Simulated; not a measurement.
# Ce2ThO6 (Immm): the equilibrium volume

At what volume is Ce2ThO6 (Immm) free of pressure?

Program: an electronic-structure code. Level of theory: DFT PBEsol, scalar-relativistic, plane waves, PAW. These are calculated values, not measurements.

4 further runs of the same task are left out: 1 that didn't finish, 3 set aside as unsound or not needed.

### 1 The starting structure

The structure is orthorhombic, space group Immm (No. 71). The conventional cell has a = 4.011 Å, b = 5.665 Å, c = 12.009 Å, α = 90.00°, β = 90.00°, γ = 90.00°. Around Ce (site symmetry mm2) lie 8 O at 2.43 to 2.45 Å. Around O (site symmetry m2m) lie 2 Ce at 2.45 Å and 2 Th at 2.47 Å. O (site symmetry m) is surrounded by 3 Ce at 2.43 to 2.45 Å and 1 Th at 2.48 Å. Th (site symmetry mmm) is surrounded by 8 O at 2.47 to 2.48 Å.

As a file:

```cif
data_structure
_symmetry_space_group_name_H-M 'P 1'
_symmetry_Int_Tables_number 1
_cell_length_a 6.9356
_cell_length_b 6.9356
_cell_length_c 6.9356
_cell_angle_alpha 146.386
_cell_angle_beta 131.788
_cell_angle_gamma 60.056
_cell_volume 136.44
loop_
_atom_site_label
_atom_site_type_symbol
_atom_site_fract_x
_atom_site_fract_y
_atom_site_fract_z
_atom_site_occupancy
Ce1 Ce 0.66781 0.66781 0.00000 1
Ce2 Ce 0.33219 0.33219 0.00000 1
O1 O 0.74509 0.50000 0.24509 1
O2 O 0.42128 0.16885 0.25243 1
O3 O 0.08358 0.83115 0.25243 1
O4 O 0.25491 0.50000 0.75491 1
O5 O 0.91642 0.16885 0.74757 1
O6 O 0.57872 0.83115 0.74757 1
Th1 Th 0.00000 0.00000 0.00000 1
```

### 2 At the starting volume (PBEsol, 6×6×6 mesh)

input.yaml reads:

```yaml
crystal:
  lattice:
    - [-2.0053888785, 2.8326827913, 6.0046799602]
    - [2.0053888785, -2.8326827913, 6.0046799602]
    - [2.0053888785, 2.8326827913, -6.0046799602]
  atoms:
    - { symbol: Ce, position: [0.6678081, 0.6678081, 0.0] }
    - { symbol: Ce, position: [0.3321919, 0.3321919, 0.0] }
    - { symbol: O, position: [0.74509169, 0.5, 0.24509169] }
    - { symbol: O, position: [0.42128175, 0.16885127, 0.25243048] }
    - { symbol: O, position: [0.08357921, 0.83114873, 0.25243048] }
    - { symbol: O, position: [0.25490831, 0.5, 0.75490831] }
    - { symbol: O, position: [0.91642079, 0.16885127, 0.74756952] }
    - { symbol: O, position: [0.57871825, 0.83114873, 0.74756952] }
    - { symbol: Th, position: [0.0, 0.0, 0.0] }
basis:
  ecutwfc: 420
  ecutrho_ratio: 4
kpoints:
  mp_grid: { grid: [6, 6, 6] }
hamiltonian:
  xc: pbesol
scf:
  occupations: { method: gaussian, width: 0.05 }
output:
  forces: true
  stress: true
  eigenvalues: true
```

Run with:

```
> dft run input.yaml --threads 8 --pin off --max-ram 12288MiB --backend cpu --events-out ev --progress --plain --runs-dir out
```

Standard output (excerpt; [...] marks lines left out):

```text
Warning: RAYON_NUM_THREADS=8 ignored (pool sized by the plan → 8); use --threads N
[...]
band count auto-derived: 55 (N_el = 72.0; filled up to band 36; 45 by the electrons, moments and atoms)
[...]
Pseudopotentials: kind: paw
Pseudopotential: Ce, paw, valence charge 12, recommended cutoff 420 eV (normal), Ce.paw
Pseudopotential: O, paw, valence charge 6, recommended cutoff 420 eV (normal), O.paw
Pseudopotential: Th, paw, valence charge 12, recommended cutoff 420 eV (normal), Th.paw
Functional definition: PBEsol
[...]
Crystal: 9 atoms, lattice volume = 136.441 Å³
[...]
E sigma→0 (E₀):  -29407.493112 eV
Fermi energy:    10.409360 eV
[...]
--- Forces (eV/Å), atoms counted from 1 ---
  atom   1  Ce     0.00000000     0.00000000     0.04601350
  atom   2  Ce     0.00000000     0.00000000    -0.04601350
  atom   3  O      0.00000000     0.20456009     0.00000000
  atom   4  O      0.00000000    -0.10650390    -0.09092174
  atom   5  O      0.00000000    -0.10650390     0.09092174
  atom   6  O      0.00000000    -0.20456009     0.00000000
  atom   7  O      0.00000000     0.10650390    -0.09092174
  atom   8  O      0.00000000     0.10650390     0.09092174
[...]
--- Stress (GPa, compression-positive) ---
      -17.344033       0.000000       0.000000
        0.000000     -17.420370       0.000000
        0.000000       0.000000     -17.418140
  P = ⅓ Tr σ = -17.3942 GPa (-173.942 kbar)
--- Band table (eV; the first three rows and the last of 46) ---
[...]
```

Run time: 6.5 s. Hardware: 8 threads of Arm Neoverse N1, shared host; peak memory 0.83 GiB.

This gives: volume 15.160 Å³/atom, pressure -17.39 GPa, mesh gap 1.64 eV.

### 3 Shape and atoms relaxed at this volume (PBEsol, 6×6×6 mesh)

Edit input.yaml of step 2 so:

```diff
@@ -28 +28,5 @@
   eigenvalues: true
+relax:
+  f_tol: 0.04
+  max_steps: 40
+  cell: { stress_tol: 0.4, fix: [volume] }
```

Run with:

```
> dft run input.yaml --threads 8 --pin off --max-ram 12288MiB --backend cpu --events-out ev --progress --plain --runs-dir out
```

Standard output:

```text
Warning: RAYON_NUM_THREADS=8 ignored (pool sized by the plan → 8); use --threads N
basis.fft_grid_basis auto: the FFT boxes are laid along the combinations [[1, 0, 1], [0, 1, 1], [0, 0, 1]] of the cell's own vectors, 5.665, 4.011 and 6.936 Å long. The dense box has 40×27×48 points. Along the cell's own vectors, as sized, it would have 48×48×48, 2.13 times as many. Of the 8 symmetry operations that the crystal satisfies within crystal.symmetry.tolerance (time reversal apart; of a slab, those that keep its plane) the dense box along the cell's own vectors carries 8, and the one as laid loses 6 of those. basis.fft_grid_basis: typed keeps the cell's own vectors: state it where this run's energies or levels are differenced outside the engine with another run's, or held beside a run that keeps those vectors.
band count auto-derived: 55 (N_el = 72.0; filled up to band 36; 45 by the electrons, moments and atoms)
Engine: dft, aarch64-unknown-linux-gnu
[... 5 set-up lines as earlier in the session ...]
  exchange = pbesol_x
  correlation = pbesol_c
Crystal: 9 atoms, lattice volume = 136.441 Å³
Basis set: ecut = 420 eV, 2679 PW (Γ), FFT grids on a1+a3, a2+a3, a3, exchange–correlation on 80×54×96 points (8 copies of the dense FFT grid, shifted against one another)
Bands: 55, of which v1, the nominal top of the filled ones, is band 36 counted from 1 (35 counted from 0)
Symmetry: 8 space group operations
Space group: Immm (ITA 71), of the structure as read, at distance tolerance 5.1e-5 Å
k-points: 46 of 216
Non-local potential: Ce, projectors of the file, l = 0: 3, l = 1: 2, l = 2: 2, l = 3: 3
Non-local potential: O, projectors of the file, l = 0: 2, l = 1: 2, l = 2: 1
Non-local potential: Th, projectors of the file, l = 0: 3, l = 1: 2, l = 2: 2, l = 3: 3
PAW form: soft (Blöchl's): semilocal exchange-correlation on the pseudo side does not see the compensation charge
PAW frozen core: Ce, regenerated for the run's functional, and the local potential with it (the file was generated under x = pbe(κ = 0.804, μ = 0.2195149727645171), c = pbe(β = 0.06672455060314922))
PAW frozen core: O, regenerated for the run's functional, and the local potential with it (the file was generated under x = pbe(κ = 0.804, μ = 0.2195149727645171), c = pbe(β = 0.06672455060314922))
PAW frozen core: Th, regenerated for the run's functional, and the local potential with it (the file was generated under x = pbe(κ = 0.804, μ = 0.2195149727645171), c = pbe(β = 0.06672455060314922))
PAW one-centre angular grid: Ce, 590 points (default); XC on 64 Gauss nodes
PAW one-centre angular grid: O, 110 points (default); XC on 64 Gauss nodes
PAW one-centre angular grid: Th, 590 points (default); XC on 64 Gauss nodes
Initial density: superposition of atomic densities (neutral atoms: chi_scale 0, normalization atom), corrected by the library's trained network
Initial wavefunctions: pseudopotential atomic-orbital guess
Functional: x = pbesol(κ = 0.804, μ = 0.12345679012345678), c = pbesol(β = 0.046)
SCF iter   1: F=—  HF=-29407.559103 eV  |F-HF|=—  |Δ(HF+E_count)|=         —  Δρ=1.76e-2  dr2=3.69e-1  ethr=1.77e-3  ⟨swp⟩=5.2  Hψ=9987  notcnv=0  defer=6
preconditioner: auto → Resta (q_TF=auto, 2.453 Å⁻¹)  ε∞=7.0  [insulator: Δε(μ)=1.553 eV  Ē_g=10.512 eV  σ=0.050 eV  W_gap=1.00  n_scr=38 (ndim 8)  ℏωp=25.8 eV  f_vac=0.044  D(μ)=0.00/eV (n_scr^D=0)  ε∞_Penn≈7.0]
SCF iter   2: F=—  HF=-29407.549797 eV  |F-HF|=—  |Δ(HF+E_count)|=   9.31e-3  Δρ=1.75e-2  dr2=5.02e-1  ethr=5.12e-4  ⟨swp⟩=2.1  Hψ=4532  notcnv=0  defer=260
SCF iter   3: F=—  HF=-29407.494802 eV  |F-HF|=—  |Δ(HF+E_count)|=   5.50e-2  Δρ=4.19e-3  dr2=2.20e-2  ethr=5.12e-4  ⟨swp⟩=3.4  Hψ=3944  notcnv=0  defer=260
SCF iter   4: F=—  HF=-29407.492778 eV  |F-HF|=—  |Δ(HF+E_count)|=   2.02e-3  Δρ=1.36e-3  dr2=1.59e-3  ethr=3.06e-5  ⟨swp⟩=2.4  Hψ=3490  notcnv=0  defer=260
SCF iter   5: F=—  HF=-29407.493116 eV  |F-HF|=—  |Δ(HF+E_count)|=   3.38e-4  Δρ=7.94e-4  dr2=8.00e-4  ethr=2.20e-6  ⟨swp⟩=2.0  Hψ=3359  notcnv=0  defer=260
SCF iter   6: F=—  HF=-29407.493026 eV  |F-HF|=—  |Δ(HF+E_count)|=   9.03e-5  Δρ=1.18e-4  dr2=1.92e-5  ethr=1.11e-6  ⟨swp⟩=2.0  Hψ=3084  notcnv=0  defer=260
SCF iter   7: F=—  HF=-29407.493112 eV  |F-HF|=—  |Δ(HF+E_count)|=   8.61e-5  Δρ=7.22e-5  dr2=1.06e-5  ethr=2.66e-8  ⟨swp⟩=2.4  Hψ=4054  notcnv=0  defer=260
SCF iter   8: F=—  HF=-29407.493112 eV  |F-HF|=—  |Δ(HF+E_count)|=   1.20e-7  Δρ=2.16e-5  dr2=7.86e-7  ethr=1.48e-8  ⟨swp⟩=1.5  Hψ=2477  notcnv=0  defer=260
SCF iter   9: F=-29407.493112 eV  HF=-29407.493112 eV  |F-HF|=3.12e-8  |Δ(HF+E_count)|=   2.12e-7  Δρ=6.90e-6  dr2=9.39e-8  ethr=1.39e-10  ⟨swp⟩=10.5  Hψ=11711  notcnv=0
SCF 1 converged in 9 iterations: F = -29407.493112 eV  dr2 = 9.39e-8
relax step   1: F+E_penalty+E_count = -29407.49311202 eV  Δ(F+E_penalty+E_count) = +0.000e0 eV  max|allowed force component| = 2.046e-1 eV/Å  Δτ_max = 0.0000 Å  P = -17.394 GPa  Ω = 136.441 Å³  fix = [volume]  reactions: volume -17.394 GPa  (9 SCF iters, dr2 threshold 1.00e-7 eV, accepted)
[... 12 lines left out ...]
relax step   2: F+E_penalty+E_count = -29407.47376816 eV  Δ(F+E_penalty+E_count) = +1.934e-2 eV  max|allowed force component| = 4.467e-1 eV/Å  Δτ_max = 0.0460 Å  P = -16.974 GPa  Ω = 136.441 Å³  energy of the carried Pulay correction = +1.571e-14 eV  fix = [volume]  (7 SCF iters, dr2 threshold 9.00e-7 eV, rejected (line search))
[... 12 lines left out ...]
relax step   3: F+E_penalty+E_count = -29407.49889445 eV  Δ(F+E_penalty+E_count) = -5.782e-3 eV  max|allowed force component| = 2.141e-2 eV/Å  Δτ_max = 0.0137 Å  P = -17.276 GPa  Ω = 136.441 Å³  energy of the carried Pulay correction = -7.625e-17 eV  fix = [volume]  reactions: volume -17.276 GPa  (9 SCF iters, accepted)
[... 8 lines left out ...]
relax step   4: F+E_penalty+E_count = -29407.49890330 eV  Δ(F+E_penalty+E_count) = -8.853e-6 eV  max|allowed force component| = 2.140e-2 eV/Å  Δτ_max = 0.0000 Å  P = -17.277 GPa  Ω = 136.441 Å³  fix = [volume]  reactions: volume -17.277 GPa  stress off target by 7.40e-2 GPa on what of the cell is left free  SCF on the basis re-selected at this cell (its energy is not comparable with the rows above)  (3 SCF iters)
basis re-selected at this cell: Δ(F+E_penalty+E_count) = -8.853e-6 eV, ΔP = -0.000 GPa vs the last step (what re-selecting the basis moved, of the pressure what is left beyond the Pulay correction that the steps carried, after the strain that the cell walked since its last selection, with what the two solves' SCF thresholds leave and, on support functions, any second-order correction that the steps lacked; it is no measure of the basis error at this ecutwfc). This SCF's stress stands 7.40e-2 GPa from its target on what of the cell is left free (relax.cell.stress_tol is 4.00e-1 GPa) and its largest allowed force component is 2.14e-2 eV/Å (relax.f_tol is 4.00e-2 eV/Å): within both
SCF converged after 3 iterations
Free energy (F): -29407.498903 eV
Harris-Foulkes:  -29407.498903 eV  (|F-HF|=4.19e-8)
Internal energy: -29407.498903 eV  (E = F + TS)
E sigma→0 (E₀):  -29407.498903 eV
Fermi energy:    10.393091 eV
--- Per-component energies (eV) ---
  E_band       = -22.251002
  E_kinetic    = 2027.680827
  E_local      = -3014.799649  (includes V_loc(G=0)·N_el)
  E_nonlocal   = 327.776740
  E_hartree    = 1030.990302
  E_xc         = -1277.184292
  E_vxc        = -1246.017674  (∫ρ·V_xc dr)
  E_paw        = -23548.727755  (= ΣΔE_a)
  E_vpaw       = -178.887068  (= ΣTr[D̂ρ^β])
  E_aug_tail   = 0.014212  (compensation charges beyond the density's cutoff)
  E_ewald      = -4954.050935
  E_core_change = 0.801647  (= ΣΔE_core)
  E_smearing   = -0.000000  (= −TS)
  E_closure    = 0.000000  (closes the sum)
  Σ components = -29407.498903   (vs F -29407.498903, Δ=0.00e0)
--- Forces (eV/Å), atoms counted from 1 ---
  atom   1  Ce     0.00000000     0.00000000     0.00051927
  atom   2  Ce     0.00000000     0.00000000    -0.00051927
  atom   3  O      0.00000000     0.00813873     0.00000000
  atom   4  O      0.00000000    -0.01111265     0.02140335
  atom   5  O      0.00000000    -0.01111265    -0.02140335
  atom   6  O      0.00000000    -0.00813873     0.00000000
  atom   7  O      0.00000000     0.01111265     0.02140335
  atom   8  O      0.00000000     0.01111265    -0.02140335
  atom   9  Th     0.00000000     0.00000000     0.00000000
  max |Σ_I F_I| component: 6.31e-30 eV/Å
--- Stress (GPa, compression-positive) ---
      -17.202637       0.000000       0.000000
        0.000000     -17.347030       0.000000
        0.000000       0.000000     -17.280154
  P = ⅓ Tr σ = -17.2766 GPa (-172.766 kbar)
--- Band table (eV; the first three rows and the last of 46) ---
  k-point 0: bands = ["-26.9595", "-23.0522", "-22.9588", "-7.8963", "-7.8127", "-7.6022", "-7.5661", "-6.4568", "-5.6861", "-5.5356", "-5.5062", "-5.2361", "-5.2149", "-4.8370", "-4.1771", "-3.6598", "-3.5628", "-3.0166", "6.2403", "6.2427", "6.2448", "6.8181", "7.0216", "7.6497", "7.8052", "8.0165", "8.1333", "8.2608", "8.4346", "8.8361", "8.8527", "9.0905", "9.0944", "9.0969", "9.4058", "9.5218", "11.2091", "11.3022", "11.3647", "11.3880", "11.3971", "11.4110", "11.4132", "11.4719", "11.5777", "11.6626", "11.7169", "11.7445", "11.7603", "12.0742", "14.3646", "15.1591", "15.2116", "15.2606", "15.3016"]
[... 3 lines left out ...]
--- Relaxed structure (3 steps of the walk, 2 accepted, 1 SCFs on fresh bases) ---
  F+E_penalty+E_count = -29407.49890330 eV   max|allowed force component| = 2.140e-2 eV/Å   (the final SCF, on the basis selected at the relaxed cell)
  cell:  # Å, volume = 136.4415 Å³
    - [-2.005354940838682, 2.833196505397296, 6.003692795832525]
    - [2.005354940838682, -2.833196505397296, 6.003692795832525]
    - [2.005354940838682, 2.833196505397296, -6.003692795832525]
  atoms:
    - { symbol: Ce, position: [0.6679356423452478, 0.6679356423452478, -3.4021997358527865e-20] }
    - { symbol: Ce, position: [0.3320643576547522, 0.3320643576547522, -3.4021997358527865e-20] }
    - { symbol: O, position: [0.747517895159158, 0.49999999999999994, 0.24751789515915806] }
    - { symbol: O, position: [0.4193504778843765, 0.16821885286795318, 0.25113162501642333] }
    - { symbol: O, position: [0.08291277214847018, 0.8317811471320469, 0.2511316250164234] }
    - { symbol: O, position: [0.25248210484084194, 0.5, 0.7524821048408419] }
    - { symbol: O, position: [0.9170872278515296, 0.16821885286795307, 0.7488683749835765] }
    - { symbol: O, position: [0.5806495221156234, 0.8317811471320468, 0.7488683749835765] }
    - { symbol: Th, position: [-3.4021997358527865e-20, 0.0, -3.4021997358527865e-20] }
```

It took 25 s on 8 threads of Arm Neoverse N1, shared host; peak memory 0.86 GiB.

Step by step:

```
step  energy from step 1 (meV/atom)  largest force component (eV/Å)  pressure (GPa)  volume (Å³/atom)
   1                            0.0                           0.205          -17.39            15.160
   2                            2.1                           0.447          -16.97            15.160
   3                           -0.6                           0.021          -17.28            15.160
   4                           -0.6                           0.021          -17.28            15.160
```

Step 1 is the start. Step 2 was tried and not accepted. Step 4 repeats the geometry before it on a plane-wave basis chosen anew for the final cell, which leaves the energy as it was.

Read off: volume 15.160 Å³/atom, pressure -17.28 GPa, gap on the mesh 1.62 eV.

(Part 1 of 4 ends here.)
